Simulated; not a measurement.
# CH₄AlF₂N: single points with varied inputs, part 2 of 2

Gaussian basis; the settings change from run to run.

**6. BLYP/def2-mTZVPP**

Options: density fitting with cc-pVTZ-jkfit.

Input file in.yaml:

```yaml
crystal:
  periodic: [false, false, false]
  atoms:
    - {symbol: C, position_ang: [0.129500, -1.142898, 0.595498]}
    - {symbol: N, position_ang: [-0.389326, 0.190167, 0.356473]}
    - {symbol: Al, position_ang: [0.056558, 1.303741, -0.913634]}
    - {symbol: F, position_ang: [-0.648799, 2.781432, -1.020129]}
    - {symbol: F, position_ang: [1.191931, 0.885801, -2.022778]}
    - {symbol: H, position_ang: [-0.654226, -1.906270, 0.537349]}
    - {symbol: H, position_ang: [0.610671, -1.227740, 1.576121]}
    - {symbol: H, position_ang: [0.880541, -1.391054, -0.156930]}
    - {symbol: H, position_ang: [-1.088350, 0.460521, 1.030930]}
basis:
  gaussian: {orbitals: def2-mTZVPP, fitting: {mean_field: cc-pVTZ-jkfit}}
hamiltonian: {xc: {name: BLYP}}
output: {forces: true}
```

Launch:

```bash
$ dft run in.yaml --threads 2 --pin off --events-out ev --progress --plain --max-ram 32768MiB --backend cpu
```

Output (excerpt; [...] marks lines left out):

```text
Functional definition: BLYP
  name "BLYP"
  cite "Becke, Phys. Rev. A 38, 3098 (1988) doi:10.1103/PhysRevA.38.3098"
  cite "Lee, Yang & Parr, Phys. Rev. B 37, 785 (1988) doi:10.1103/PhysRevB.37.785"
[...]
557 factors; integrals over basis functions are off by at most 2.4e-1 eV
[...]
mean field -14629.90722845 eV, -537.6391741383 hartree, gradient 3.2e-5 eV, S^2 0.000000; 0 other end points of the search recorded, 0 dependent functions left out
[...]
reference -14629.90757130 eV, -537.6391867377 hartree; 24, 24 occupied and 109, 109 virtual orbitals, 557 factors
Total energy: -14629.90757130 eV, -537.6391867377 hartree
Atom 0 at     0.129500    -1.142898     0.595498 Å, force     0.181897    -0.453214     0.074512 eV/Å
Atom 1 at    -0.389326     0.190167     0.356473 Å, force    -0.117874     0.197031     0.014848 eV/Å
Atom 2 at     0.056558     1.303741    -0.913634 Å, force    -0.084512    -0.162032     0.208728 eV/Å
Atom 3 at    -0.648799     2.781432    -1.020129 Å, force    -0.398928     0.817233    -0.048127 eV/Å
Atom 4 at     1.191931     0.885801    -2.022778 Å, force     0.625227    -0.238556    -0.605330 eV/Å
Atom 5 at    -0.654226    -1.906270     0.537349 Å, force    -0.162325    -0.182987    -0.004447 eV/Å
Atom 6 at     0.610671    -1.227740     1.576121 Å, force     0.106869    -0.038519     0.216692 eV/Å
Atom 7 at     0.880541    -1.391054    -0.156930 Å, force     0.150932    -0.069763    -0.138228 eV/Å
Atom 8 at    -1.088350     0.460521     1.030930 Å, force    -0.301287     0.130807     0.281352 eV/Å
Dipole moment:    -0.136825    -0.348841     0.394408 e Å
```

Run time: 2.3 s. Hardware: 2 threads, shared host.

Largest force 0.911 eV/Å, dipole 2.61 D.

**7. CAM-B3LYP/def2-TZVP**

Options: D3(BJ) with three-body dispersion.

in.yaml: that of step 6 with these lines changed.

```diff
@@ -13,4 +13,3 @@
 basis:
-  gaussian: {orbitals: def2-mTZVPP, fitting: {mean_field: cc-pVTZ-jkfit}}
-hamiltonian: {xc: {name: BLYP}}
-output: {forces: true}
+  gaussian: {orbitals: def2-TZVP}
+hamiltonian: {xc: {name: CAM-B3LYP}, dispersion: d3bjatm}
```

The command is unchanged.

Output (excerpt; [...] marks lines left out):

```text
Functional definition: CAM-B3LYP
  name "CAM-B3LYP"
  cite "Yanai, Tew & Handy, Chem. Phys. Lett. 393, 51 (2004) doi:10.1016/j.cplett.2004.06.011"
  cite "Iikura, Tsuneda, Yanai & Hirao, J. Chem. Phys. 115, 3540 (2001) doi:10.1063/1.1383587"
  cite "Becke, Phys. Rev. A 38, 3098 (1988) doi:10.1103/PhysRevA.38.3098"
  cite "Lee, Yang & Parr, Phys. Rev. B 37, 785 (1988) doi:10.1103/PhysRevB.37.785"
  cite "Vosko, Wilk & Nusair, Can. J. Phys. 58, 1200 (1980) doi:10.1139/p80-159"
[...]
  # Exact exchange under (alpha + beta erf(omega r))/r, Becke's under what is left of 1/r.
[...]
1082 factors; their error is unknown
288 factors; integrals over basis functions are off by at most 1.5e-5 eV
[...]
mean field -14629.57449533 eV, -537.6269464216 hartree, gradient 2.4e-5 eV, S^2 0.000000; 0 other end points of the search recorded, 0 dependent functions left out
reference -14629.57462534 eV, -537.6269511994 hartree; 24, 24 occupied and 161, 161 virtual orbitals, 1082 factors
Total energy: -14629.68796526 eV, -537.6311163647 hartree
```

Wall time 5.5 s (2 threads, shared host).

**8. B97M-V/def2-mTZVP**

Options: relativity set to scalar.

in.yaml: that of step 7 with these lines changed.

```diff
@@ -13,3 +13,3 @@
 basis:
-  gaussian: {orbitals: def2-TZVP}
-hamiltonian: {xc: {name: CAM-B3LYP}, dispersion: d3bjatm}
+  gaussian: {orbitals: def2-mTZVP}
+hamiltonian: {xc: {name: B97M-V}, pseudopotentials: {relativity: scalar}}
```

The command is unchanged.

Output (excerpt; [...] marks lines left out):

```text
Functional definition: B97M-V
  name "B97M-V"
  cite "Mardirossian & Head-Gordon, J. Chem. Phys. 142, 074111 (2015) doi:10.1063/1.4907719"
  cite "Becke, J. Chem. Phys. 107, 8554 (1997) doi:10.1063/1.475007"
  cite "Vydrov & Van Voorhis, J. Chem. Phys. 133, 244103 (2010) doi:10.1063/1.3521275"
  # Of w^i u^j: cxij and so on, Table III.
[...]
  gx(w, u) = cx00 + cx01*u + cx02*u^2 + (cx10 + cx11*u)*w
  gss(w, u) = css00 + css02*u^2 + css10*w + (css32*w^3 + css42*w^4)*u^2
  gos(w, u) = cos00 + cos01*u + cos03*u^3 + cos10*w + cos32*w^3*u^2
[...]
      + integral(e_c_pw_mod_opposite_spin*gos(b97_w_opposite, b97_u_opposite)) + vv10(b, c)
1015 factors; their error is unknown
[...]
mean field -14643.48584757 eV, -538.1381791871 hartree, gradient 4.0e-5 eV, S^2 0.000000; 0 other end points of the search recorded, 0 dependent functions left out
reference -14643.48591433 eV, -538.1381816403 hartree; 24, 24 occupied and 86, 86 virtual orbitals, 1015 factors
Total energy: -14643.48591433 eV, -538.1381816403 hartree
Relativity: scalar
```

It took 6 s on 2 threads, shared host.

**9. PBEsol/x2c-TZVPPall**

Set apart from the defaults: charge -1, multiplicity 2, D3(BJ) dispersion, high accuracy.

in.yaml: that of step 8 with these lines changed.

```diff
@@ -13,3 +13,7 @@
 basis:
-  gaussian: {orbitals: def2-mTZVP}
-hamiltonian: {xc: {name: B97M-V}, pseudopotentials: {relativity: scalar}}
+  gaussian: {orbitals: x2c-TZVPPall}
+total_charge: -1
+magnetization: {spin_polarized: true, initial_magnetization: 1}
+hamiltonian: {xc: {name: PBEsol}, dispersion: d3bj}
+accuracy: high
+output: {forces: true}
```

Same command.

Output (excerpt; [...] marks lines left out):

```text
Functional definition: PBEsol
  name "PBEsol"
  cite "Perdew et al., Phys. Rev. Lett. 100, 136406 (2008) doi:10.1103/PhysRevLett.100.136406"
  cite "Perdew, Burke & Ernzerhof, Phys. Rev. Lett. 77, 3865 (1996) doi:10.1103/PhysRevLett.77.3865"
  parent pbesol
[...]
3855 factors; integrals over basis functions are off by at most 3.7e-8 eV
[...]
mean field -14596.95305686 eV, -536.4281306694 hartree, gradient 7.9e-8 eV, S^2 0.753594; 2 other end points of the search recorded, 0 dependent functions left out
[...]
reference -14596.95306125 eV, -536.4281308307 hartree; 25, 24 occupied and 197, 198 virtual orbitals, 3855 factors
Total energy: -14597.00842198 eV, -536.4301653002 hartree
Relativity: scalar
Atom 0 at     0.129500    -1.142898     0.595498 Å, force    -0.321080     0.536401     0.040506 eV/Å
Atom 1 at    -0.389326     0.190167     0.356473 Å, force     0.227845    -1.100286     0.441214 eV/Å
Atom 2 at     0.056558     1.303741    -0.913634 Å, force     0.017179     0.044803    -0.050193 eV/Å
Atom 3 at    -0.648799     2.781432    -1.020129 Å, force    -0.756963     1.416933    -0.003974 eV/Å
Atom 4 at     1.191931     0.885801    -2.022778 Å, force     1.145022    -0.502068    -1.065946 eV/Å
Atom 5 at    -0.654226    -1.906270     0.537349 Å, force    -0.294703    -0.422138    -0.004360 eV/Å
Atom 6 at     0.610671    -1.227740     1.576121 Å, force     0.240121    -0.135180     0.434923 eV/Å
Atom 7 at     0.880541    -1.391054    -0.156930 Å, force     0.295032    -0.028840    -0.340430 eV/Å
Atom 8 at    -1.088350     0.460521     1.030930 Å, force    -0.552453     0.190377     0.548261 eV/Å
Dipole moment:    -0.025004    -0.476150     0.341419 e Å
```

It took 36 s on 2 threads, shared host; peak memory 1.3 GiB.

Largest force 1.643 eV/Å, ⟨S²⟩ 0.754.

**10. r2SCAN50/def2-mTZVP**

Options: coordinates scaled by 1.12, density fitting with cc-pVTZ-jkfit, a grid of angular degree 23, D4 dispersion.

Input file in.yaml:

```yaml
crystal:
  periodic: [false, false, false]
  atoms:
    - {symbol: C, position_ang: [0.145040, -1.280046, 0.666957]}
    - {symbol: N, position_ang: [-0.436045, 0.212987, 0.399250]}
    - {symbol: Al, position_ang: [0.063345, 1.460190, -1.023270]}
    - {symbol: F, position_ang: [-0.726655, 3.115204, -1.142544]}
    - {symbol: F, position_ang: [1.334963, 0.992097, -2.265512]}
    - {symbol: H, position_ang: [-0.732733, -2.135022, 0.601831]}
    - {symbol: H, position_ang: [0.683951, -1.375069, 1.765256]}
    - {symbol: H, position_ang: [0.986206, -1.557980, -0.175762]}
    - {symbol: H, position_ang: [-1.218952, 0.515784, 1.154642]}
basis:
  gaussian: {orbitals: def2-mTZVP, fitting: {mean_field: cc-pVTZ-jkfit}, final_grid: {core_spheres: 8, valence_spheres: 7, degree: 23}}
hamiltonian: {xc: {name: r2SCAN50}, dispersion: d4}
output: {forces: true}
```

Same command.

Output (excerpt; [...] marks lines left out):

```text
Functional definition: r2SCAN50
  name "r2SCAN50"
  cite "Bursch, Neugebauer, Ehlert & Grimme, J. Chem. Phys. 156, 134105 (2022) doi:10.1063/5.0086040"
  cite "Furness, Kaplan, Ning, Perdew & Sun, J. Phys. Chem. Lett. 11, 8208 (2020) doi:10.1021/acs.jpclett.0c02405"
  cite "Furness, Kaplan, Ning, Perdew & Sun, J. Phys. Chem. Lett. 11, 9248 (2020) doi:10.1021/acs.jpclett.0c03077"
  parent r2scan
[...]
557 factors; integrals over basis functions are off by at most 2.5e-1 eV
[...]
mean field -14621.11604484 eV, -537.3161040996 hartree, gradient 2.2e-5 eV, S^2 0.000000; 0 other end points of the search recorded, 0 dependent functions left out
[...]
reference -14621.11605278 eV, -537.3161043912 hartree; 24, 24 occupied and 86, 86 virtual orbitals, 557 factors
Total energy: -14621.16245447 eV, -537.3178096219 hartree
Atom 0 at     0.145040    -1.280046     0.666957 Å, force     0.122506    -0.004301    -0.146378 eV/Å
Atom 1 at    -0.436045     0.212987     0.399250 Å, force    -0.328534    -0.132116     0.486377 eV/Å
Atom 2 at     0.063345     1.460190    -1.023270 Å, force     0.083262    -0.054533    -0.065719 eV/Å
Atom 3 at    -0.726655     3.115204    -1.142544 Å, force     1.854834    -3.862996     0.265163 eV/Å
Atom 4 at     1.334963     0.992097    -2.265512 Å, force    -2.966288     1.110167     2.885815 eV/Å
Atom 5 at    -0.732733    -2.135022     0.601831 Å, force     2.389251     2.653619     0.144166 eV/Å
Atom 6 at     0.683951    -1.375069     1.765256 Å, force    -1.617685     0.504220    -3.146413 eV/Å
Atom 7 at     0.986206    -1.557980    -0.175762 Å, force    -2.482482     1.014052     2.360453 eV/Å
Atom 8 at    -1.218952     0.515784     1.154642 Å, force     2.945136    -1.228113    -2.783462 eV/Å
Dipole moment:    -0.159845    -0.461289     0.495873 e Å
```

Wall time 2.6 s (2 threads, shared host).

Largest force 4.293 eV/Å, dipole 3.34 D.

**11. All runs side by side**

| level | charge | multiplicity | geometry | functions | energy (eV) | time |
| --- | --- | --- | --- | --- | --- | --- |
| r2SCAN/cc-pVTZ | 0 | 1 | relaxed | 210 | -14626.908 | 6.5 s |
| BLYP/ANO-RCC-VTZP | 0 | 1 | shaken, point charge | 210 | -14644.584 | 8 s |
| revPBE0/ANO-RCC-VTZP | 0 | 1 | relaxed | 210 | -14644.994 | 11 s |
| LC-wPBE/def2-TZVPP | 0 | 1 | scaled | 222 | -14623.014 | 6 s |
| BLYP/def2-mTZVPP | 0 | 1 | relaxed | 133 | -14629.908 | 2.3 s |
| CAM-B3LYP/def2-TZVP | 0 | 1 | relaxed | 185 | -14629.688 | 5.5 s |
| B97M-V/def2-mTZVP | 0 | 1 | relaxed | 110 | -14643.486 | 6 s |
| PBEsol/x2c-TZVPPall | -1 | 2 | relaxed | 222 | -14597.008 | 36 s |
| r2SCAN50/def2-mTZVP | 0 | 1 | scaled | 110 | -14621.162 | 2.6 s |

**12. Outcome**

The summary covers parts 1 to 2.

| quantity | value |
| --- | --- |
| runs | 9 |
| quickest | BLYP/def2-mTZVPP, 2.3 s |
| slowest | PBEsol/x2c-TZVPPall, 36 s |
| spread of total energies, same state and geometry | 18.1 eV |
| dipole, same state and geometry | 2.51 to 2.61 D |

Run time spans a factor of 15, from BLYP/def2-mTZVPP to PBEsol/x2c-TZVPPall. The jobs differ in tasks and options as well as level. The totals spread over 18 eV; they can't be compared across methods or bases. Some of these runs are scalar-relativistic and others not, which shifts the totals of all-electron atoms past neon by eV; core potentials, where a basis has them, take the core out of the total altogether. At the PBE0-D4/def2-TZVP geometry and in the same state, runs without warnings or point charges leave forces up to 0.91 eV/Å (BLYP/def2-mTZVPP), against 6.2 eV/Å where the atoms were moved. At that geometry and state the dipole changes by 4 % between the lowest and highest value.
